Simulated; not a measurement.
# BN: a stacking-fault curve, part 2 of 2

The task, for BN: slide the crystal rigidly across a (0 0 1) plane.

DFT r2SCAN, scalar-relativistic, plane waves, PAW. Earlier steps stand in the parts before.

### 11 At f = 0.417

input.yaml

```yaml
crystal:
  lattice:
    - [-2.5539396017, 0.0, 0.0]
    - [-1.2769698008, -2.2117765748, 0.0]
    - [-1.596339948, -0.9216472987, 12.680565]
  atoms:
    - { symbol: B, position: [0.5712251431, 0.5712251431, 0.2290413333] }
    - { symbol: B, position: [0.4323251431, 0.4323251431, 0.5623746667] }
    - { symbol: B, position: [0.2934251431, 0.2934251431, 0.895708] }
    - { symbol: B, position: [0.3073418097, 0.3073418097, 0.0623746667] }
    - { symbol: B, position: [0.1684418097, 0.1684418097, 0.395708] }
    - { symbol: B, position: [0.0295418097, 0.0295418097, 0.7290413333] }
    - { symbol: "N", position: [0.6232359703, 0.6232359703, 0.1042253333] }
    - { symbol: "N", position: [0.4843359703, 0.4843359703, 0.4375586667] }
    - { symbol: "N", position: [0.3454359703, 0.3454359703, 0.770892] }
    - { symbol: "N", position: [-0.0573473631, -0.0573473631, 0.9375586667] }
    - { symbol: "N", position: [0.2204526369, 0.2204526369, 0.270892] }
    - { symbol: "N", position: [0.0815526369, 0.0815526369, 0.6042253333] }
basis:
  ecutwfc: 500
kpoints:
  mp_grid: { grid: [10, 10, 2] }
hamiltonian:
  xc: r2scan
scf:
  occupations: { method: gaussian, width: 0.05 }
output:
  forces: true
  stress: true
  eigenvalues: true
```

The run is started by

```console
$ dft run input.yaml --threads 2 --pin off --max-ram 5120MiB --backend cpu --events-out ev --progress --plain --runs-dir out
```

What it wrote, cut to the lines that bear on the results:

```text
[...]
SCF converged after 9 iterations
Free energy (F): -3261.127470 eV
[...]
E sigma→0 (E₀):  -3261.127470 eV
Fermi energy:    12.822291 eV
[...]
--- Forces (eV/Å), atoms counted from 1 ---
  atom   1  B      0.14709901     0.08492765     0.32542502
  atom   2  B      0.00012934     0.00007468     0.23627008
  atom   3  B      0.50427508     0.29114336    -0.02961772
  atom   4  B     -0.82507385    -0.47635661     1.50622459
  atom   5  B      0.01300312     0.00750735     0.23683617
  atom   6  B      0.00377499     0.00217949     0.27850702
  atom   7  N      0.62136594     0.35874579     0.04293896
  atom   8  N      0.00105228     0.00060754    -0.23717422
[...]
--- Stress (GPa, compression-positive) ---
       -6.321279       4.394899       1.314975
        4.394899     -11.396071       0.759201
        1.314974       0.759201       4.262595
  P = ⅓ Tr σ = -4.4849 GPa (-44.849 kbar)
--- Band table (eV; the first three rows and the last of 62) ---
[...]
```

It took 28 s on 2 threads of Intel Xeon at 2.50GHz (Skylake/Cascade Lake), shared host; peak memory 0.55 GiB.

### 12 f = 0.583

input.yaml

```yaml
crystal:
  lattice:
    - [-2.5539396017, 0.0, 0.0]
    - [-1.2769698008, -2.2117765748, 0.0]
    - [-2.2345694545, -1.2901292761, 12.680565]
  atoms:
    - { symbol: B, position: [0.5330668569, 0.5330668569, 0.2290413333] }
    - { symbol: B, position: [0.3386335236, 0.3386335236, 0.5623746667] }
    - { symbol: B, position: [0.1442001903, 0.1442001903, 0.895708] }
    - { symbol: B, position: [0.2969501903, 0.2969501903, 0.0623746667] }
    - { symbol: B, position: [0.1025168569, 0.1025168569, 0.395708] }
    - { symbol: B, position: [-0.0919164764, -0.0919164764, 0.7290413333] }
    - { symbol: "N", position: [0.6058720297, 0.6058720297, 0.1042253333] }
    - { symbol: "N", position: [0.4114386964, 0.4114386964, 0.4375586667] }
    - { symbol: "N", position: [0.2170053631, 0.2170053631, 0.770892] }
    - { symbol: "N", position: [-0.2135446369, -0.2135446369, 0.9375586667] }
    - { symbol: "N", position: [0.1753220297, 0.1753220297, 0.270892] }
    - { symbol: "N", position: [-0.0191113036, -0.0191113036, 0.6042253333] }
basis:
  ecutwfc: 500
kpoints:
  mp_grid: { grid: [10, 10, 2] }
hamiltonian:
  xc: r2scan
scf:
  occupations: { method: gaussian, width: 0.05 }
output:
  forces: true
  stress: true
  eigenvalues: true
```

The run is started by

```console
$ dft run input.yaml --threads 2 --pin off --max-ram 5120MiB --backend cpu --events-out ev --progress --plain --runs-dir out
```

What it wrote, cut to the lines that bear on the results:

```text
Warning: RAYON_NUM_THREADS=2 ignored (pool sized by the plan → 2); use --threads N
[...]
[... 4 set-up lines as earlier in the session ...]
[...]
Crystal: 12 atoms, lattice volume = 71.629 Å³
Basis set: ecut = 500 eV, 1837 PW (Γ), exchange–correlation on 80×80×384 points (64 copies of the dense FFT grid, shifted against one another)
Bands: 36, of which v1, the nominal top of the filled ones, is band 24 counted from 1 (23 counted from 0)
[... 2 set-up lines as earlier in the session ...]
k-points: 62 of 200 (time reversal used)
[...]
SCF converged after 9 iterations
Free energy (F): -3260.212889 eV
[...]
E sigma→0 (E₀):  -3260.212889 eV
Fermi energy:    12.886142 eV
[...]
--- Forces (eV/Å), atoms counted from 1 ---
  atom   1  B      0.27384040     0.15810183     0.60689296
  atom   2  B     -0.00072262    -0.00041721     0.26613082
  atom   3  B      0.47048184     0.27163282    -0.20691556
  atom   4  B      0.65432888     0.37777695     1.68091738
  atom   5  B      0.01826427     0.01054488     0.27284207
  atom   6  B     -0.01244645    -0.00718596     0.27735991
  atom   7  N      0.84570197     0.48826626     1.92298579
  atom   8  N      0.00286969     0.00165682    -0.26831254
[...]
--- Stress (GPa, compression-positive) ---
       -8.086645       4.132331       9.445790
        4.132331     -12.858249       5.453530
        9.445790       5.453530      16.333584
  P = ⅓ Tr σ = -1.5371 GPa (-15.371 kbar)
--- Band table (eV; the first three rows and the last of 62) ---
[...]
```

Run time: 29 s. Hardware: 2 threads of Intel Xeon at 2.50GHz (Skylake/Cascade Lake), shared host; peak memory 0.55 GiB.

### 13 At f = 0.750

input.yaml

```yaml
crystal:
  lattice:
    - [-2.5539396017, 0.0, 0.0]
    - [-1.2769698008, -2.2117765748, 0.0]
    - [-2.8731820519, -1.6588324311, 12.680565]
  atoms:
    - { symbol: B, position: [0.4948856667, 0.4948856667, 0.2290413333] }
    - { symbol: B, position: [0.2448856667, 0.2448856667, 0.5623746667] }
    - { symbol: B, position: [-0.0051143333, -0.0051143333, 0.895708] }
    - { symbol: B, position: [0.2865523333, 0.2865523333, 0.0623746667] }
    - { symbol: B, position: [0.0365523333, 0.0365523333, 0.395708] }
    - { symbol: B, position: [-0.2134476667, -0.2134476667, 0.7290413333] }
    - { symbol: "N", position: [0.5884976667, 0.5884976667, 0.1042253333] }
    - { symbol: "N", position: [0.3384976667, 0.3384976667, 0.4375586667] }
    - { symbol: "N", position: [0.0884976667, 0.0884976667, 0.770892] }
    - { symbol: "N", position: [-0.3698356667, -0.3698356667, 0.9375586667] }
    - { symbol: "N", position: [0.1301643333, 0.1301643333, 0.270892] }
    - { symbol: "N", position: [-0.1198356667, -0.1198356667, 0.6042253333] }
basis:
  ecutwfc: 500
kpoints:
  mp_grid: { grid: [10, 10, 2] }
hamiltonian:
  xc: r2scan
scf:
  occupations: { method: gaussian, width: 0.05 }
output:
  forces: true
  stress: true
  eigenvalues: true
```

The run is started by

```console
$ dft run input.yaml --threads 2 --pin off --max-ram 5120MiB --backend cpu --events-out ev --progress --plain --runs-dir out
```

What it wrote, cut to the lines that bear on the results:

```text
Warning: RAYON_NUM_THREADS=2 ignored (pool sized by the plan → 2); use --threads N
[...]
[... 4 set-up lines as earlier in the session ...]
[...]
Crystal: 12 atoms, lattice volume = 71.629 Å³
Basis set: ecut = 500 eV, 1831 PW (Γ), exchange–correlation on 80×80×384 points (64 copies of the dense FFT grid, shifted against one another)
Bands: 36, of which v1, the nominal top of the filled ones, is band 24 counted from 1 (23 counted from 0)
[... 2 set-up lines as earlier in the session ...]
k-points: 62 of 200 (time reversal used)
[...]
SCF converged after 9 iterations
Free energy (F): -3260.496350 eV
[...]
E sigma→0 (E₀):  -3260.496350 eV
Fermi energy:    13.036549 eV
[...]
--- Forces (eV/Å), atoms counted from 1 ---
  atom   1  B     -0.29402071    -0.16975293     0.56510687
  atom   2  B      0.00119074     0.00068747     0.24587597
  atom   3  B     -0.32099066    -0.18532404    -0.19290090
  atom   4  B     -2.20786825    -1.27471333     1.56613802
  atom   5  B     -0.01332434    -0.00769281     0.25284657
  atom   6  B      0.03094056     0.01786354     0.25224178
  atom   7  N     -0.88354806    -0.51011671     1.71772268
  atom   8  N     -0.00281363    -0.00162445    -0.24702606
[...]
--- Stress (GPa, compression-positive) ---
      -11.465910      -2.593011     -15.801003
       -2.593011      -8.471759      -9.122714
      -15.801004      -9.122714      14.505730
  P = ⅓ Tr σ = -1.8106 GPa (-18.106 kbar)
--- Band table (eV; the first three rows and the last of 62) ---
[...]
```

It took 28 s on 2 threads of Intel Xeon at 2.50GHz (Skylake/Cascade Lake), shared host; peak memory 0.55 GiB.

### 14 f = 0.917

input.yaml

```yaml
crystal:
  lattice:
    - [-2.5539396017, 0.0, 0.0]
    - [-1.2769698008, -2.2117765748, 0.0]
    - [-3.5117946493, -2.0275355862, 12.680565]
  atoms:
    - { symbol: B, position: [0.4567044764, 0.4567044764, 0.2290413333] }
    - { symbol: B, position: [0.1511378097, 0.1511378097, 0.5623746667] }
    - { symbol: B, position: [-0.1544288569, -0.1544288569, 0.895708] }
    - { symbol: B, position: [0.2761544764, 0.2761544764, 0.0623746667] }
    - { symbol: B, position: [-0.0294121903, -0.0294121903, 0.395708] }
    - { symbol: B, position: [-0.3349788569, -0.3349788569, 0.7290413333] }
    - { symbol: "N", position: [0.5711233036, 0.5711233036, 0.1042253333] }
    - { symbol: "N", position: [0.2655566369, 0.2655566369, 0.4375586667] }
    - { symbol: "N", position: [-0.0400100297, -0.0400100297, 0.770892] }
    - { symbol: "N", position: [-0.5261266964, -0.5261266964, 0.9375586667] }
    - { symbol: "N", position: [0.0850066369, 0.0850066369, 0.270892] }
    - { symbol: "N", position: [-0.2205600297, -0.2205600297, 0.6042253333] }
basis:
  ecutwfc: 500
kpoints:
  mp_grid: { grid: [10, 10, 2] }
hamiltonian:
  xc: r2scan
scf:
  occupations: { method: gaussian, width: 0.05 }
output:
  forces: true
  stress: true
  eigenvalues: true
```

The run is started by

```console
$ dft run input.yaml --threads 2 --pin off --max-ram 5120MiB --backend cpu --events-out ev --progress --plain --runs-dir out
```

What it wrote, cut to the lines that bear on the results:

```text
[...]
SCF converged after 9 iterations
Free energy (F): -3263.365927 eV
[...]
E sigma→0 (E₀):  -3263.365927 eV
Fermi energy:    14.001837 eV
[...]
--- Forces (eV/Å), atoms counted from 1 ---
  atom   1  B     -0.13236092    -0.07641861     0.09795286
  atom   2  B      0.00081076     0.00046809     0.06186613
  atom   3  B     -0.01861767    -0.01074892     0.00772979
  atom   4  B     -1.60037558    -0.92397727     0.00953680
  atom   5  B     -0.00312422    -0.00180377     0.06303865
  atom   6  B      0.01733187     0.01000656     0.06290658
  atom   7  N     -0.28461446    -0.16432223     0.12056381
  atom   8  N     -0.00069676    -0.00040227    -0.06179716
[...]
--- Stress (GPa, compression-positive) ---
       -5.226210       0.045432      -8.846924
        0.045432      -5.278671      -5.107774
       -8.846922      -5.107773      -3.709803
  P = ⅓ Tr σ = -4.7382 GPa (-47.382 kbar)
--- Band table (eV; the first three rows and the last of 62) ---
[...]
```

Wall time 30 s (2 threads of Intel Xeon at 2.50GHz (Skylake/Cascade Lake), shared host); peak memory 0.56 GiB.

### 15 Results of the scan

The scan, with free energies counted from the undisturbed cell:

```tsv
f	γ (mJ/m²)	shear traction (GPa)	gap on the mesh (eV)
0.000	0	0.0	5.95
0.083	1116	58.2	5.82
0.167	3954	87.9	4.24
0.250	6821	56.4	2.98
0.333	7764	0.0	3.26
0.417	7567	-0.4	3.19
0.500	8215	37.7	3.15
0.583	10161	60.3	2.81
0.667	11635	0.0	2.61
0.750	9357	-112.8	3.10
0.833	4766	-120.5	5.04
0.917	1218	-66.5	5.70
```

### 16 What came out

This closing draws on all 2 parts.

| quantity | value |
| --- | --- |
| highest fault energy sampled | 11635 mJ/m² at f = 0.667 |
| largest shear traction sampled | 120.5 GPa |

In words: Nothing is relaxed, so these energies are upper bounds; letting the layers move apart would lower them. The gap on the mesh stays between 2.61 and 5.95 eV.
